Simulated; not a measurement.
**RbBr: stress in a strained cell**

Aim: deform RbBr (z strained by -1 % at fixed volume) and compute stress, forces and field gradients with LAPW, PAW and all-electron datasets made for the crystal.

Program: an electronic-structure code. Level of theory: DFT PBE, scalar-relativistic. These are calculated values, not measurements.

**1. The system as given**

It takes space group Fm-3m (No. 225, cubic). The conventional cell has a = 6.855 Å, b = 6.855 Å, c = 6.855 Å, α = 90.00°, β = 90.00°, γ = 90.00°. Rb (site symmetry m-3m) is surrounded by 6 Br at 3.43 Å. Around Br (site symmetry m-3m) lie 6 Rb at 3.43 Å.

Coordinates:

```
Rb Br
1.0
     0.00000    3.42750    3.42750
     3.42750    0.00000    3.42750
     3.42750    3.42750    0.00000
Rb Br
1 1
Cartesian
  0.0000 0.0000 0.0000
  3.4275 3.4275 3.4275
```

Atoms are numbered in the order of the input: Rb1, Br2.

**2. After the deformation**

Space group Fm-3m before, I4/mmm after.

**3. LAPW, all electrons**

Contents of input.yaml:

```yaml
crystal:
  lattice:
    - [0.0, 3.4447671119, 3.393225]
    - [3.4447671119, 0.0, 3.393225]
    - [3.4447671119, 3.4447671119, 0.0]
  atoms:
    - { symbol: Rb, position: [0.0, 0.0, 0.0] }
    - { symbol: Br, position: [0.5, 0.5, 0.5] }
kpoints:
  mp_grid: { grid: [6, 6, 6] }
scf:
  occupations: { method: fermi_dirac, width: 0.02 }
hamiltonian:
  xc: pbe
  pseudopotentials: { kind: all_electron, lapw: { basis_error: 0.001 } }
output:
  forces: true
  stress: true
  eigenvalues: true
```

The program printed (excerpt; [...] marks lines left out):

```text
LAPW: plane waves up to 5.648 Å⁻¹, error target 1.0e-3 eV per atom; small_component_spin mean_spin; Br in spheres of 1.680 Å, 23 of its electrons in bands, Dirac shells []; Rb in spheres of 1.714 Å, 25 of its electrons in bands, Dirac shells []
[...]
Pseudopotentials: kind: all_electron
Pseudopotential: Rb, LAPW, valence charge 25, Koelling and Harmon's equation, gaussian nucleus
Pseudopotential: Br, LAPW, valence charge 23, Koelling and Harmon's equation, gaussian nucleus
Functional definition: PBE
[...]
Crystal: 2 atoms, lattice volume = 80.531 Å³
Basis set: ecut = 121.55235625291854 eV, 259 PW (Γ), exchange–correlation at level 2
Bands: 29, of which v1, the nominal top of the filled ones, is band 24 counted from 1 (23 counted from 0)
Symmetry: 16 space group operations
Space group: I4/mmm (ITA 139), of the structure as read, at distance tolerance 4.3e-5 Å
k-points: 30 of 216
[...]
SCF iter   1: F=—  HF=-152051.502977 eV  |F-HF|=—  |Δ(HF+E_count)|=         —  Δρ=1.40e-2  dr2=4.38e-1  ethr=9.13e-4  ⟨swp⟩=2.1  Hψ=5104  notcnv=0
[...]
SCF iter   7: F=-152051.288992 eV  HF=-152051.288992 eV  |F-HF|=1.84e-8  |Δ(HF+E_count)|=   2.84e-7  Δρ=1.37e-6  dr2=1.93e-9  ethr=2.16e-11  ⟨swp⟩=3.0  Hψ=2851  notcnv=0
[...]
SCF converged after 7 iterations
Free energy (F): -152051.288992 eV
[...]
E sigma→0 (E₀):  -152051.288992 eV
Fermi energy:    4.874350 eV
[...]
--- Forces (eV/Å), atoms counted from 1 ---
  atom   1  Rb     0.00000000     0.00000000    -0.00000000
  atom   2  Br     0.00000000    -0.00000000    -0.00000000
[...]
--- Stress (GPa, compression-positive) ---
        0.829751       0.000000       0.000000
        0.000000       0.829751       0.000000
        0.000000       0.000000       1.347189
  P = ⅓ Tr σ = 1.0022 GPa (10.022 kbar)
--- Band table (eV; the first three rows and the last of 30) ---
[...]
```

Wall time 4.2 s (1 thread, shared host).

Read from it: pressure 1.00 GPa; gap on the k mesh 4.35 eV.

**4. PAW with frozen cores**

Changes to input.yaml since step 3:

```diff
@@ -14,3 +14,3 @@
   xc: pbe
-  pseudopotentials: { kind: all_electron, lapw: { basis_error: 0.001 } }
+  pseudopotentials: { kind: paw }
 output:
@@ -19 +19,2 @@
   eigenvalues: true
+  efg: { contact_densities: true }
```

The program printed (excerpt; [...] marks lines left out):

```text
Rb: output.efg is read without spin–orbit coupling, which moves field gradients at and beside such atoms by some per cent and up to a factor of two; PAW files take it under magnetization.noncollinear and magnetization.spin_orbit
[...]
Pseudopotentials: kind: paw
Pseudopotential: Rb, paw, valence charge 9, recommended cutoff 420 eV (normal)
Pseudopotential: Br, paw, valence charge 7, recommended cutoff 420 eV (normal)
Functional definition: PBE
[...]
Crystal: 2 atoms, lattice volume = 80.531 Å³
Basis set: ecut = 420 eV, 1575 PW (Γ), exchange–correlation on 72×72×72 points (8 copies of the dense FFT grid, shifted against one another)
Bands: 12, of which v1, the nominal top of the filled ones, is band 8 counted from 1 (7 counted from 0)
Symmetry: 16 space group operations
Space group: I4/mmm (ITA 139), of the structure as read, at distance tolerance 4.3e-5 Å
k-points: 30 of 216
[...]
Fermi energy:    3.413282 eV
[...]
--- Forces (eV/Å), atoms counted from 1 ---
  atom   1  Rb    -0.00000000     0.00000000     0.00000000
  atom   2  Br     0.00000000     0.00000000    -0.00000000
[...]
--- Stress (GPa, compression-positive) ---
        0.831880       0.000000       0.000000
        0.000000       0.831880       0.000000
        0.000000       0.000000       1.349979
  P = ⅓ Tr σ = 1.0046 GPa (10.046 kbar)
--- PAW observables at the nuclei: V_zz in 10²¹ V/m², potentials from the cell's mean, atoms counted from 1 ---
  atom   1  Rb V_zz =    -0.593977   η = 0.0000   by run symmetry: allowed
            electrostatic potential = -5303.236661 V   contact ρ = 361970.633854 e/Å³
  atom   2  Br V_zz =    -0.366683   η = 0.0000   by run symmetry: allowed
            electrostatic potential = -4905.251510 V   contact ρ = 293235.721850 e/Å³
--- Band table (eV; the first three rows and the last of 30) ---
  k-point 0: bands = ["-23.1990", "-10.9625", "-7.2753", "-7.2723", "-7.2723", "1.2111", "1.2111", "1.2290", "5.5799", "8.4702", "8.4702", "8.5604"]
[...]
```

It took 2.3 s on 1 thread, shared host.

Result: pressure 1.00 GPa; gap on the k mesh 4.35 eV; Vzz Rb1 -0.59 (η = 0.00), Br2 -0.37 (η = 0.00) (10²¹ V/m²).

**5. All-electron PAW on datasets made for the crystal**

Changes to input.yaml since step 4:

```diff
@@ -14,3 +14,3 @@
   xc: pbe
-  pseudopotentials: { kind: paw }
+  pseudopotentials: { kind: all_electron, datasets: crystal }
 output:
```

The program printed (excerpt; [...] marks lines left out):

```text
[...]
Rb: output.efg is read without spin–orbit coupling, which moves field gradients at and beside such atoms by some per cent and up to a factor of two; PAW files take it under magnetization.noncollinear and magnetization.spin_orbit
[...]
Pseudopotentials: kind: all_electron
Pseudopotential: Rb, paw, valence charge 9, recommended cutoff 200 eV (normal), Koelling and Harmon's equation, gaussian nucleus
Pseudopotential: Br, paw, valence charge 7, recommended cutoff 200 eV (normal), Koelling and Harmon's equation, gaussian nucleus
Functional definition: PBE
[...]
Crystal: 2 atoms, lattice volume = 80.531 Å³
Basis set: ecut = 200 eV, 531 PW (Γ), exchange–correlation on 48×48×48 points (8 copies of the dense FFT grid, shifted against one another)
Bands: 12, of which v1, the nominal top of the filled ones, is band 8 counted from 1 (7 counted from 0)
Symmetry: 16 space group operations
[...]
--- Forces (eV/Å), atoms counted from 1 ---
  atom   1  Rb    -0.00000000     0.00000000    -0.00000000
  atom   2  Br     0.00000000     0.00000000     0.00000000
[...]
--- Stress (GPa, compression-positive) ---
        0.829482       0.000000       0.000000
        0.000000       0.829482      -0.000000
        0.000000       0.000000       1.347404
  P = ⅓ Tr σ = 1.0021 GPa (10.021 kbar)
--- PAW observables at the nuclei: V_zz in 10²¹ V/m², potentials from the cell's mean, atoms counted from 1 ---
  atom   1  Rb V_zz =    -0.589195   η = 0.0000   by run symmetry: allowed
            electrostatic potential = -5303.217782 V   contact ρ = 362043.000252 e/Å³
  atom   2  Br V_zz =    -0.369434   η = 0.0000   by run symmetry: allowed
            electrostatic potential = -4905.103947 V   contact ρ = 293309.940115 e/Å³
--- Band table (eV; the first three rows and the last of 30) ---
  k-point 0: bands = ["-21.7376", "-9.5042", "-5.8136", "-5.8107", "-5.8107", "2.6722", "2.6722", "2.6900", "7.0411", "9.9325"]
[...]
```

Run time: 2.9 s. Hardware: 1 thread, shared host.

This run gives: pressure 1.00 GPa; gap on the k mesh 4.35 eV; Vzz Rb1 -0.59 (η = 0.00), Br2 -0.37 (η = 0.00) (10²¹ V/m²).

**6. Stress and forces compared**

Stress (GPa, compression positive):

```tsv
method	xx	yy	zz	yz	xz	xy
LAPW	0.83	0.83	1.35	0.00	0.00	0.00
PAW	0.83	0.83	1.35	0.00	0.00	0.00
crystal datasets	0.83	0.83	1.35	0.00	0.00	0.00
```

| method | pressure (GPa) | gap on the k mesh (eV) | Vzz Rb1 (10²¹ V/m²) | Vzz Br2 (10²¹ V/m²) | SCF cycles, all passes | time |
| --- | --- | --- | --- | --- | --- | --- |
| LAPW | 1.00 | 4.35 | – | – | 7 | 4.2 s |
| PAW | 1.00 | 4.35 | -0.59 | -0.37 | 6 | 2.3 s |
| crystal datasets | 1.00 | 4.35 | -0.59 | -0.37 | 6 | 2.9 s |

**7. Summary of results**

```
                                 quantity                                           value
                                 pressure  LAPW 1.00, PAW 1.00, crystal datasets 1.00 GPa
largest shear or deviatoric stress (LAPW)                                        0.34 GPa
```

What this shows: The largest part of the stress beyond the pressure is 0.34 GPa in size, in the zz component; the atoms are carried along and not relaxed. No run of the undeformed cell stands beside it, so the pressure holds what the given cell had before the change. PAW: stress within 0.01 GPa of LAPW. Crystal datasets: stress within 0.01 GPa of LAPW.
